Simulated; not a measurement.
**YbIn4Ni: how the settings move a calculation**

How sensitive is a calculation of YbIn4Ni to its settings? A reference run comes first, then one run with altered input.

Program: an electronic-structure code. Level of theory: reference: DFT r2SCAN, scalar-relativistic, plane waves, PAW. These are calculated values, not measurements.

6 further runs of the same task are left out: 2 that didn't finish, 4 set aside as unsound or not needed.

### 1 The structure to begin with

It takes space group Cmcm (No. 63, orthorhombic). Conventional cell: a = 4.413 Å, b = 16.661 Å, c = 7.302 Å, α = 90.00°, β = 90.00°, γ = 90.00°. Yb (site symmetry m2m) is surrounded by 13 In at 3.27 to 3.75 Å and 2 Ni at 3.33 Å. Around In (site symmetry 2/m) lie 8 In at 3.10 to 3.65 Å and 4 Yb at 3.54 Å. In (site symmetry m2m) has 1 Ni at 2.57 Å and 8 In at 3.10 to 3.27 Å and 1 Yb at 3.27 Å in its first shell of neighbours. Around In (site symmetry m) lie 3 Ni at 2.62 to 2.73 Å and 6 In at 2.94 to 3.27 Å and 2 Yb at 3.27 Å. Around Ni (site symmetry m2m) lie 7 In at 2.57 to 2.73 Å and 2 Yb at 3.33 Å.

Structure file:

```cif
data_structure
_symmetry_space_group_name_H-M 'P 1'
_symmetry_Int_Tables_number 1
_cell_length_a 8.6178
_cell_length_b 8.6178
_cell_length_c 7.3022
_cell_angle_alpha 90.000
_cell_angle_beta 90.000
_cell_angle_gamma 150.332
_cell_volume 268.43
loop_
_atom_site_label
_atom_site_type_symbol
_atom_site_fract_x
_atom_site_fract_y
_atom_site_fract_z
_atom_site_occupancy
Yb1 Yb 0.87542 0.12458 0.25000 1
Yb2 Yb 0.12458 0.87542 0.75000 1
In1 In 0.50000 0.50000 0.00000 1
In2 In 0.50000 0.50000 0.50000 1
In3 In 0.07194 0.92806 0.25000 1
In4 In 0.92806 0.07194 0.75000 1
In5 In 0.68696 0.31304 0.04844 1
In6 In 0.31304 0.68696 0.54844 1
In7 In 0.31304 0.68696 0.95156 1
In8 In 0.68696 0.31304 0.45156 1
Ni1 Ni 0.22602 0.77398 0.25000 1
Ni2 Ni 0.77398 0.22602 0.75000 1
```

### 2 The reference run

input.yaml

```yaml
crystal:
  lattice:
    - [2.20630578, -8.33058522, 0.0]
    - [2.20630578, 8.33058522, 0.0]
    - [0.0, 0.0, 7.30217984]
  atoms:
    - { symbol: Yb, position: [0.87542, 0.12458, 0.25] }
    - { symbol: Yb, position: [0.12458, 0.87542, 0.75] }
    - { symbol: In, position: [0.5, 0.5, 0.0] }
    - { symbol: In, position: [0.5, 0.5, 0.5] }
    - { symbol: In, position: [0.07194, 0.92806, 0.25] }
    - { symbol: In, position: [0.92806, 0.07194, 0.75] }
    - { symbol: In, position: [0.68696, 0.31304, 0.04844] }
    - { symbol: In, position: [0.31304, 0.68696, 0.54844] }
    - { symbol: In, position: [0.31304, 0.68696, 0.95156] }
    - { symbol: In, position: [0.68696, 0.31304, 0.45156] }
    - { symbol: Ni, position: [0.22602, 0.77398, 0.25] }
    - { symbol: Ni, position: [0.77398, 0.22602, 0.75] }
basis:
  ecutwfc: 500
kpoints:
  mp_grid: { grid: [8, 8, 4] }
hamiltonian:
  xc: r2scan
scf:
  occupations: { method: gaussian, width: 0.05 }
output:
  forces: true
  stress: true
  eigenvalues: true
  write_density: true
  write_potential: true
  elf: true
  volumetric_format: npy
relax:
  adjacent_minimum: "off"
  f_tol: 0.005
  max_steps: 80
  cell: { stress_tol: 0.05 }
```

Launch:

```sh
dft run input.yaml --threads 8 --pin off --max-ram 14336MiB --backend cpu --events-out ev --progress --plain --runs-dir out
```

From the output:

```text
[...]
Basis set: ecut = 500 eV, 6821 PW (Γ), exchange–correlation on 256×256×216 points (64 copies of the dense FFT grid, shifted against one another)
[...]
k-points: 63 of 256
[...]
SCF iter   1: F=—  HF=-84201.600205 eV  |F-HF|=—  |Δ(HF+E_count)|=         —  Δρ=2.84e-2  dr2=2.03e0  dr2_τ=1.40e-1  ethr=1.77e-3  ⟨swp⟩=6.2  Hψ=27283  notcnv=0  defer=289
preconditioner: auto → Kerker (q_TF=auto, 2.571 Å⁻¹)  [metal: Δε(μ)=0.034 eV  Ē_g=13.393 eV  σ=0.050 eV  W_gap=0.36  n_scr=82 (ndim 8)  ℏωp=29.4 eV  f_vac=0.000  D(μ)=3.00/eV (n_scr^D=8)]
SCF iter   2: F=—  HF=-84205.511879 eV  |F-HF|=—  |Δ(HF+E_count)|=    3.91e0  Δρ=2.33e-1  dr2=1.51e2  dr2_τ=4.97e-2  ethr=1.08e-3  ⟨swp⟩=5.3  Hψ=14970  notcnv=0  defer=1052  recentre
[...]
relax step   1: F+E_penalty+E_count = -84201.52357411 eV  Δ(F+E_penalty+E_count) = +0.000e0 eV  max|allowed force component| = 1.034e-1 eV/Å  Δτ_max = 0.0000 Å  P = -1.373 GPa  Ω = 268.425 Å³  (15 SCF iters, dr2 threshold 1.00e-7 eV, accepted)
[...]
Basis set: ecut = 500 eV, 6619 PW (Γ), exchange–correlation on 256×256×216 points (64 copies of the dense FFT grid, shifted against one another)
[...]
relax step   2: F+E_penalty+E_count = -84201.54422738 eV  Δ(F+E_penalty+E_count) = -2.065e-2 eV  max|allowed force component| = 8.944e-2 eV/Å  Δτ_max = 0.0207 Å  P = +0.664 GPa  Ω = 260.687 Å³  energy of the carried Pulay correction = +1.719e-3 eV  (12 SCF ite
[...]
Basis set: ecut = 500 eV, 6679 PW (Γ), exchange–correlation on 256×256×216 points (64 copies of the dense FFT grid, shifted against one another)
[...]
relax step   3: F+E_penalty+E_count = -84201.55285047 eV  Δ(F+E_penalty+E_count) = -8.623e-3 eV  max|allowed force component| = 3.421e-2 eV/Å  Δτ_max = 0.0139 Å  P = +0.025 GPa  Ω = 262.895 Å³  energy of the carried Pulay correction = +1.223e-3 eV  (10 SCF ite
[...]
Basis set: ecut = 500 eV, 6695 PW (Γ), exchange–correlation on 256×256×216 points (64 copies of the dense FFT grid, shifted against one another)
[...]
relax step   4: F+E_penalty+E_count = -84201.55307613 eV  Δ(F+E_penalty+E_count) = -2.257e-4 eV  max|allowed force component| = 9.040e-3 eV/Å  Δτ_max = 0.0029 Å  P = -0.018 GPa  Ω = 263.056 Å³  energy of the carried Pulay correction = +1.187e-3 eV  (9 SCF iter
[...]
Basis set: ecut = 500 eV, 6687 PW (Γ), exchange–correlation on 256×256×216 points (64 copies of the dense FFT grid, shifted against one another)
[...]
relax step   5: F+E_penalty+E_count = -84201.55311898 eV  Δ(F+E_penalty+E_count) = -4.284e-5 eV  max|allowed force component| = 1.433e-3 eV/Å  Δτ_max = 0.0023 Å  P = +0.001 GPa  Ω = 262.975 Å³  energy of the carried Pulay correction = +1.206e-3 eV  (11 SCF ite
[...]
SCF iter   9: F=-84201.552000 eV  HF=-84201.552000 eV  |F-HF|=8.73e-11  |Δ(HF+E_count)|=  1.31e-10  Δρ=1.99e-7  dr2=1.11e-10  dr2_τ=2.39e-13  ethr=1.00e-12  ⟨swp⟩=5.1  Hψ=38902  notcnv=0
[...]
relax step   6: F+E_penalty+E_count = -84201.55200009 eV  Δ(F+E_penalty+E_count) = +1.119e-3 eV  max|allowed force component| = 1.458e-3 eV/Å  Δτ_max = 0.0000 Å  P = -0.005 GPa  Ω = 262.975 Å³  stress off target by 8.77e-3 GPa  SCF on the basis re-selected at 
[...]
SCF converged after 9 iterations
Free energy (F): -84201.552000 eV
[...]
E sigma→0 (E₀):  -84201.549111 eV
[...]
Fermi energy:    12.765189 eV
[...]
  P = ⅓ Tr σ = -0.0051 GPa (-0.051 kbar)
[...]
--- Relaxed structure (5 steps of the walk, 5 accepted, 1 SCFs on fresh bases) ---
[...]
```

Wall time 4.8 min (8 threads of Arm Neoverse V1, shared host); peak memory 3.8 GiB.

### 3 Changing settings: mp_grid.grid [5, 5, 3], chi_scale 0.0

input.yaml

```yaml
crystal:
  lattice:
    - [2.190180238, -8.2519235801, 0.0]
    - [2.190180238, 8.2519235801, 0.0]
    - [0.0, 0.0, 7.2752772008]
  atoms:
    - { symbol: Yb, position: [0.87529588, 0.12470412, 0.25] }
    - { symbol: Yb, position: [0.12470412, 0.87529588, 0.75] }
    - { symbol: In, position: [0.5, 0.5, 0.0] }
    - { symbol: In, position: [0.5, 0.5, 0.5] }
    - { symbol: In, position: [0.0716210381, 0.9283789619, 0.25] }
    - { symbol: In, position: [0.9283789619, 0.0716210381, 0.75] }
    - { symbol: In, position: [0.6873184941, 0.3126815059, 0.0474946042] }
    - { symbol: In, position: [0.3126815059, 0.6873184941, 0.5474946042] }
    - { symbol: In, position: [0.3126815059, 0.6873184941, 0.9525053958] }
    - { symbol: In, position: [0.6873184941, 0.3126815059, 0.4525053958] }
    - { symbol: Ni, position: [0.226672295, 0.773327705, 0.25] }
    - { symbol: Ni, position: [0.773327705, 0.226672295, 0.75] }
basis:
  ecutwfc: 500
kpoints:
  mp_grid: { grid: [5, 5, 3] }
hamiltonian:
  xc: r2scan
scf:
  occupations: { method: gaussian, width: 0.05 }
  initial_density: { chi_scale: 0.0 }
output:
  forces: true
  eigenvalues: true
  stress: true
```

Launch:

```sh
dft run input.yaml --threads 8 --pin off --max-ram 14336MiB --backend cpu --events-out ev --progress --plain --runs-dir out
```

Log, cut to the lines that bear on the results:

```text
Warning: RAYON_NUM_THREADS=8 ignored (pool sized by the plan → 8); use --threads N
[...]
Pseudopotentials: kind: paw
Pseudopotential: Yb, paw, valence charge 24, recommended cutoff 500 eV (meta_gga), Yb.paw
Pseudopotential: In, paw, valence charge 13, recommended cutoff 500 eV (meta_gga), In.paw
Pseudopotential: Ni, paw, valence charge 18, recommended cutoff 500 eV (meta_gga), Ni.paw
Functional definition: r2SCAN
[...]
Crystal: 12 atoms, lattice volume = 262.975 Å³
Basis set: ecut = 500 eV, 6687 PW (Γ), exchange–correlation on 256×256×216 points (64 copies of the dense FFT grid, shifted against one another)
Bands: 113, of which v1, the nominal top of the filled ones, is band 94 counted from 1 (93 counted from 0)
Symmetry: 8 space group operations
Space group: Cmcm (ITA 63), of the structure as read, at distance tolerance 6.4e-5 Å
k-points: 18 of 75
[...]
SCF iter   1: F=—  HF=-84207.611072 eV  |F-HF|=—  |Δ(HF+E_count)|=         —  Δρ=1.24e-1  dr2=5.01e1  dr2_τ=3.29e-1  ethr=3.10e-3  ⟨swp⟩=6.4  Hψ=7997  notcnv=0  defer=44
[...]
SCF iter  19: F=-84201.520841 eV  HF=-84201.520841 eV  |F-HF|=1.94e-8  |Δ(HF+E_count)|=   8.16e-9  Δρ=2.62e-6  dr2=1.56e-8  dr2_τ=7.67e-11  ethr=5.32e-11  ⟨swp⟩=4.2  Hψ=7136  notcnv=0
[...]
SCF converged after 19 iterations
Free energy (F): -84201.520841 eV
[...]
E sigma→0 (E₀):  -84201.515560 eV
Entropy (-TS):   -0.010561 eV (-0.880 meV/atom)
Fermi energy:    12.793081 eV
[...]
--- Forces (eV/Å), atoms counted from 1 ---
  atom   1  Yb     0.00000000    -0.02684268     0.00000000
  atom   2  Yb     0.00000000     0.02684268     0.00000000
  atom   3  In     0.00000000     0.00000000     0.00000000
  atom   4  In     0.00000000     0.00000000     0.00000000
  atom   5  In     0.00000000     0.05682452     0.00000000
  atom   6  In     0.00000000    -0.05682452     0.00000000
  atom   7  In    -0.00000000    -0.00458455     0.01419914
  atom   8  In    -0.00000000     0.00458455     0.01419914
[...]
--- Stress (GPa, compression-positive) ---
        0.711534       0.000000       0.000000
        0.000000      -0.115885       0.000000
        0.000000       0.000000      -0.795821
  P = ⅓ Tr σ = -0.0667 GPa (-0.667 kbar)
--- Band table (eV; the first three rows and the last of 18) ---
[...]
```

Wall time 19 s (8 threads of Arm Neoverse V1, shared host); peak memory 2.8 GiB.

Changing the k-point mesh and start moves the energy by +2.6 meV/atom, and the largest force goes from 0.00 to 0.06 eV/Å. The energy is not variational in the mesh, so the sign tells nothing. The other settings changed steer the path, not the converged energy, so the shift is the mesh's.

### 4 Comparison

```csv
run,ending,energy change,pressure (GPa),gap (eV),force (eV/Å),cycles,time
reference,converged,0,0.0,0.00,0.00,-,4.8 min
"1: mp_grid.grid [5, 5, 3], chi_scale 0.0",converged,+2.6 meV/atom,-0.1,0.00,0.06,19,19 s
```

Times don't compare one to one where runs were asked for different outputs or read a saved state (see the inputs); cycles may leave out searches for a lower state.

**Reading.** Changing the k-point mesh and start moves the energy by +2.6 meV/atom, and the largest force goes from 0.00 to 0.06 eV/Å. The energy is not variational in the mesh, so the sign tells nothing. The other settings changed steer the path, not the converged energy, so the shift is the mesh's. The reference leaves spin out although Ni and Yb can carry a moment, so its state need not be the lowest.

No run allows spin polarisation, though the cell holds Ni.
